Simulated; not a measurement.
# LuInCo4 (F-43m): which magnetic order lies lowest

Aim: at the geometry relaxed with parallel moments, start LuInCo4 (F-43m) in several magnetic orders and compare their energies.

Method: DFT LDA, scalar-relativistic, plane waves, PAW.

## (1) The system as given

Symmetry: F-43m, No. 216, cubic system. Conventional cell: a = 6.778 Å, b = 6.778 Å, c = 6.778 Å, α = 90.00°, β = 90.00°, γ = 90.00°. Around Lu (site symmetry -43m) lie 12 Co at 2.81 Å and 4 In at 2.94 Å. In (site symmetry -43m) is surrounded by 12 Co at 2.81 Å and 4 Lu at 2.94 Å. Co (site symmetry 3m) is surrounded by 6 Co at 2.38 to 2.41 Å.

As a file:

```
Lu In Co
1.0
     0.00000    3.38905    3.38905
     3.38905    0.00000    3.38905
     3.38905    3.38905    0.00000
Lu In Co
1 1 4
Direct
  0.75000 0.75000 0.75000
  0.00000 0.00000 0.00000
  0.37436 0.87693 0.37436
  0.37436 0.37436 0.37436
  0.87693 0.37436 0.37436
  0.37436 0.37436 0.87693
```

This cell comes from an earlier session at LDA: 12.975 Å³/atom at 0.00 GPa, on a 10×10×10 mesh.

## (2) Ferrimagnetic, in the primitive chemical cell

Contents of input.yaml:

```yaml
crystal:
  lattice:
    - [0.0, 3.3890486347, 3.3890486347]
    - [3.3890486347, 0.0, 3.3890486347]
    - [3.3890486347, 3.3890486347, 0.0]
  atoms:
    - { symbol: Lu, position: [0.75, 0.75, 0.75] }
    - { symbol: In, position: [0.0, 0.0, 0.0] }
    - { symbol: Co, position: [0.374355017, 0.8769349489, 0.374355017], spin: 1.5 }
    - { symbol: Co, position: [0.374355017, 0.374355017, 0.374355017], spin: 1.5 }
    - { symbol: Co, position: [0.8769349489, 0.374355017, 0.374355017], spin: 1.5 }
    - { symbol: Co, position: [0.374355017, 0.374355017, 0.8769349489], spin: -1.5 }
basis:
  ecutwfc: 420
  ecutrho_ratio: 4
kpoints:
  mp_grid: { grid: [10, 10, 10] }
hamiltonian:
  xc: lda
scf:
  occupations: { method: gaussian, width: 0.05 }
  lower_state_search: "off"
output:
  forces: true
  stress: true
  eigenvalues: true
  populations: true
magnetization:
  spin_polarized: true
```

Started as:

```console
> dft run input.yaml --threads 2 --pin off --max-ram 5120MiB --backend cpu --events-out ev --progress --plain --runs-dir out
```

Output, cut to the lines that bear on the results:

```text
Warning: RAYON_NUM_THREADS=2 ignored (pool sized by the plan → 2); use --threads N
Lu: projections on atomic orbitals take those of the free atom [Kr 4d10] 4f14 5s2 5p6 5d1 6s2, of charge +0.00 (hamiltonian.pseudopotentials.projection_atoms); the dataset's partial waves leave at most 5.1e-5 of an orbital's norm unspanned inside its sphere
[...]
Pseudopotentials: kind: paw
Pseudopotential: Lu, paw, valence charge 25, recommended cutoff 420 eV (normal), Lu.paw
Pseudopotential: In, paw, valence charge 13, recommended cutoff 420 eV (normal), In.paw
Pseudopotential: Co, paw, valence charge 17, recommended cutoff 420 eV (normal), Co.paw
Functional definition: SPW92
[...]
Crystal: 6 atoms, lattice volume = 77.851 Å³
Basis set: ecut = 420 eV, 1471 PW (Γ)
Bands: 68, of which v1, the nominal top of the filled ones, is band 53 counted from 1 (52 counted from 0)
Symmetry: 6 space group operations
Space group: R3m (ITA 160), of the structure as read, at distance tolerance 4.3e-5 Å
Magnetic group: BNS 160.65 (UNI 1295), of the structure as read, at distance tolerance 4.3e-5 Å
k-points: 116 of 1000 (time reversal used)
[...]
Starting moments: Σ|m| = 6 μB on 4 of 6 sites
[...]
SCF iter   1: F=—  HF=-40204.154011 eV  |F-HF|=—  |Δ(HF+E_count)|=         —  Δρ=8.02e-2 (↑8.02e-2 ↓6.28e-2)  dr2=7.93e0  dr2_m=1.38e0  M=2.460 μB ∫|m|=4.094 μB  β_m=0.30  ethr=3.10e-3  ⟨swp⟩=5.1  Hψ=68897  notcnv=0  defer=72
[...]
Magnetization: 2.9312 μB (54.4656 up, 51.5344 down)
Absolute magnetization: 3.4714 μB (∫|ρ↑−ρ↓|, with the PAW one-centre terms)
Spin contamination: 0.0618 ħ² per cell (⟨S²⟩ above its minimum at these occupations)
Per-site moments (μB) at R_I (Å): [(-0.0735098471052989, 1.1596937145840458), (-0.021072300637691676, 1.1586062575182592), (0.7953995078065722, 0.9834223056567645), (0.7953995078065723, 0.9834223056567645), (0.7953995078065718, 0.9834223056567645), (0.7954043471789739, 0.9834223056567645)]
Free energy (F): -40202.557877 eV
[...]
E sigma→0 (E₀):  -40202.554714 eV
Entropy (-TS):   -0.006325 eV (-1.054 meV/atom)
Fermi energy:    19.007955 eV
[...]
--- Forces (eV/Å), atoms counted from 1 ---
  atom   1  Lu    -0.00001447    -0.00001447     0.00001447
  atom   2  In     0.00000370     0.00000370    -0.00000370
  atom   3  Co    -0.00003349     0.00003229    -0.00003229
  atom   4  Co     0.00003229     0.00003229     0.00003349
  atom   5  Co     0.00003229    -0.00003349    -0.00003229
  atom   6  Co    -0.00003407    -0.00003407     0.00003407
[...]
--- Stress (GPa, compression-positive) ---
       -0.000646      -0.000067       0.000067
       -0.000067      -0.000646       0.000067
        0.000067       0.000067      -0.000646
  P = ⅓ Tr σ = -0.0006 GPa (-0.006 kbar)
--- Band table (eV; the first three rows and the last of 232) ---
[...]
--- Löwdin populations: 6 sites ---
  site symbol       q [e]    m [muB]
     0     Lu     25.3220    -0.1569
     1     In     13.4473    -0.0665
     2     Co     16.6454     0.8029
     3     Co     16.6454     0.8029
     4     Co     16.6454     0.8029
     5     Co     16.6454     0.8029
  spilling = 0.006122 (of n_electrons = 106.000000)
```

Wall time 2 min (2 threads of Intel Xeon 6975P-C (Granite Rapids), shared host); peak memory 1.1 GiB.

Read off: volume 12.975 Å³/atom, pressure 0.00 GPa, metallic, moments in the atoms' spheres Lu -0.07; Co 0.80 μB.


## (3) Antiferromagnetic, in the primitive chemical cell

input.yaml: that of step 2 with these lines changed.

```diff
@@ -10,3 +10,3 @@
     - { symbol: Co, position: [0.374355017, 0.374355017, 0.374355017], spin: 1.5 }
-    - { symbol: Co, position: [0.8769349489, 0.374355017, 0.374355017], spin: 1.5 }
+    - { symbol: Co, position: [0.8769349489, 0.374355017, 0.374355017], spin: -1.5 }
     - { symbol: Co, position: [0.374355017, 0.374355017, 0.8769349489], spin: -1.5 }
```

Started as:

```console
> dft run input.yaml --threads 2 --pin off --max-ram 5120MiB --backend cpu --events-out ev --progress --plain --runs-dir out
```

Output, cut to the lines that bear on the results:

```text
Warning: RAYON_NUM_THREADS=2 ignored (pool sized by the plan → 2); use --threads N
Lu: projections on atomic orbitals take those of the free atom [Kr 4d10] 4f14 5s2 5p6 5d1 6s2, of charge +0.00 (hamiltonian.pseudopotentials.projection_atoms); the dataset's partial waves leave at most 5.1e-5 of an orbital's norm unspanned inside its sphere
[...]
Pseudopotentials: kind: paw
Pseudopotential: Lu, paw, valence charge 25, recommended cutoff 420 eV (normal), Lu.paw
Pseudopotential: In, paw, valence charge 13, recommended cutoff 420 eV (normal), In.paw
Pseudopotential: Co, paw, valence charge 17, recommended cutoff 420 eV (normal), Co.paw
Functional definition: SPW92
[...]
Crystal: 6 atoms, lattice volume = 77.851 Å³
Basis set: ecut = 420 eV, 1471 PW (Γ)
Bands: 68, of which v1, the nominal top of the filled ones, is band 53 counted from 1 (52 counted from 0)
Symmetry: 4 space group operations
Space group: Imm2 (ITA 44), of the structure as read, at distance tolerance 4.3e-5 Å
[...]
WARN: the starting moments were not kept: the SCF closed with an absolute magnetisation of 4.0e-5 μB, where they sum to 6 μB in size (4 sites). That is at most 0.1 of that sum. Measured as dr2_m measures the in/out step, that magnetisation stands 1.2e-9 eV from none, at or under the [...]
Free energy (F): -40202.443903 eV
[...]
E sigma→0 (E₀):  -40202.437315 eV
Entropy (-TS):   -0.013176 eV (-2.196 meV/atom)
Fermi energy:    18.866181 eV
[...]
--- Forces (eV/Å), atoms counted from 1 ---
  atom   1  Lu     0.00000000    -0.00000285     0.00000000
  atom   2  In     0.00000000     0.00000069    -0.00000000
  atom   3  Co     0.00189749    -0.00189734     0.00189749
  atom   4  Co    -0.00189749    -0.00189734    -0.00189749
  atom   5  Co    -0.00189693     0.00189743     0.00189693
  atom   6  Co     0.00189693     0.00189743    -0.00189693
[...]
--- Stress (GPa, compression-positive) ---
       -1.906324       0.000000       0.000040
       -0.000000      -1.906324      -0.000000
        0.000040      -0.000000      -1.906324
  P = ⅓ Tr σ = -1.9063 GPa (-19.063 kbar)
--- Band table (eV; the first three rows and the last of 342) ---
[...]
--- Löwdin populations: 6 sites ---
  site symbol       q [e]    m [muB]
     0     Lu     25.3073     0.0000
     1     In     13.4107     0.0000
     2     Co     16.6620    -0.0000
     3     Co     16.6620    -0.0000
     4     Co     16.6620    -0.0000
     5     Co     16.6620    -0.0000
  spilling = 0.005982 (of n_electrons = 106.000000)
```

Caution: the run may have ended on a state that is not the lowest.

Wall time 3.3 min (2 threads of Intel Xeon 6975P-C (Granite Rapids), shared host); peak memory 1.4 GiB.

Result: volume 12.975 Å³/atom, pressure -1.91 GPa, no gap, no moment left.

In this order, neighbours among magnetic atoms: 2 of 6 parallel, 4 of 12 parallel (shell by shell, nearest first).

## (4) No spin polarisation

Contents of input.yaml:

```yaml
crystal:
  lattice:
    - [0.0, 3.3890486347, 3.3890486347]
    - [3.3890486347, 0.0, 3.3890486347]
    - [3.3890486347, 3.3890486347, 0.0]
  atoms:
    - { symbol: Lu, position: [0.75, 0.75, 0.75] }
    - { symbol: In, position: [0.0, 0.0, 0.0] }
    - { symbol: Co, position: [0.374355017, 0.8769349489, 0.374355017] }
    - { symbol: Co, position: [0.374355017, 0.374355017, 0.374355017] }
    - { symbol: Co, position: [0.8769349489, 0.374355017, 0.374355017] }
    - { symbol: Co, position: [0.374355017, 0.374355017, 0.8769349489] }
basis:
  ecutwfc: 420
  ecutrho_ratio: 4
kpoints:
  mp_grid: { grid: [10, 10, 10] }
hamiltonian:
  xc: lda
scf:
  occupations: { method: gaussian, width: 0.05 }
output:
  forces: true
  stress: true
  eigenvalues: true
```

Started as:

```console
> dft run input.yaml --threads 2 --pin off --max-ram 5120MiB --backend cpu --events-out ev --progress --plain --runs-dir out
```

Output, cut to the lines that bear on the results:

```text
Warning: RAYON_NUM_THREADS=2 ignored (pool sized by the plan → 2); use --threads N
[...]
Pseudopotentials: kind: paw
Pseudopotential: Lu, paw, valence charge 25, recommended cutoff 420 eV (normal), Lu.paw
Pseudopotential: In, paw, valence charge 13, recommended cutoff 420 eV (normal), In.paw
Pseudopotential: Co, paw, valence charge 17, recommended cutoff 420 eV (normal), Co.paw
Functional definition: SPW92
[...]
Crystal: 6 atoms, lattice volume = 77.851 Å³
Basis set: ecut = 420 eV, 1471 PW (Γ)
Bands: 64, of which v1, the nominal top of the filled ones, is band 53 counted from 1 (52 counted from 0)
Symmetry: 24 space group operations
Space group: F-43m (ITA 216), of the structure as read, at distance tolerance 4.3e-5 Å
k-points: 47 of 1000 (time reversal used)
[...]
SCF iter   1: F=—  HF=-40202.477602 eV  |F-HF|=—  |Δ(HF+E_count)|=         —  Δρ=2.35e-2  dr2=2.31e-1  ethr=1.77e-3  ⟨swp⟩=5.1  Hψ=12959  notcnv=0  defer=10
[...]
SCF iter   9: F=-40202.443903 eV  HF=-40202.443903 eV  |F-HF|=6.35e-8  |Δ(HF+E_count)|=   1.33e-7  Δρ=1.38e-5  dr2=7.28e-8  ethr=9.43e-11  ⟨swp⟩=12.2  Hψ=20325  notcnv=0
[...]
SCF converged after 9 iterations
Free energy (F): -40202.443903 eV
[...]
E sigma→0 (E₀):  -40202.437315 eV
Entropy (-TS):   -0.013176 eV (-2.196 meV/atom)
Fermi energy:    18.866130 eV
[...]
--- Forces (eV/Å), atoms counted from 1 ---
  atom   1  Lu     0.00000000    -0.00000000     0.00000000
  atom   2  In     0.00000000     0.00000000     0.00000000
  atom   3  Co     0.00188645    -0.00188645     0.00188645
  atom   4  Co    -0.00188645    -0.00188645    -0.00188645
  atom   5  Co    -0.00188645     0.00188645     0.00188645
  atom   6  Co     0.00188645     0.00188645    -0.00188645
[...]
--- Stress (GPa, compression-positive) ---
       -1.906147      -0.000000       0.000000
        0.000000      -1.906147      -0.000000
        0.000000      -0.000000      -1.906147
  P = ⅓ Tr σ = -1.9061 GPa (-19.061 kbar)
--- Band table (eV; the first three rows and the last of 47) ---
[...]
```

Wall time 9.2 s (2 threads of Intel Xeon 6975P-C (Granite Rapids), shared host); peak memory 0.52 GiB.

Result: volume 12.975 Å³/atom, pressure -1.91 GPa, no gap.

## (5) Comparison

```
                                            order  above the lowest (meV/atom)  largest moment (μB)  pressure (GPa)  gap on the mesh (eV)  order kept
                                    ferromagnetic                          0.0                 0.80             0.0                  0.00         yes
    ferrimagnetic, in the primitive chemical cell                          0.0                 0.80             0.0                  0.00          no
antiferromagnetic, in the primitive chemical cell                         19.6                 0.00            -1.9                  0.00          no
                             no spin polarisation                         19.6                 0.00            -1.9                  0.00         yes
```

The first row is the run of the earlier session that started with parallel moments (-6700.4258 eV/atom).

## (6) Outcome

```
            quantity                                value
        orders tried                                    4
              lowest                        ferromagnetic
largest moment there                              0.80 μB
       next above it  no spin polarisation, 19.6 meV/atom
```

In words: Of the orders that kept their pattern, the lowest is: ferromagnetic. The next lies 19.6 meV/atom higher. Where the order wasn't kept, moments died or turned during the run, so that row belongs to another state than the one started. Under stress at this geometry, and so lower once relaxed: antiferromagnetic, in the primitive chemical cell (-1.9 GPa); no spin polarisation (-1.9 GPa). Only these orders were tried, at zero temperature; the one found in experiment may not be among them. Spin–orbit coupling, which splits the 4f levels, is left out.
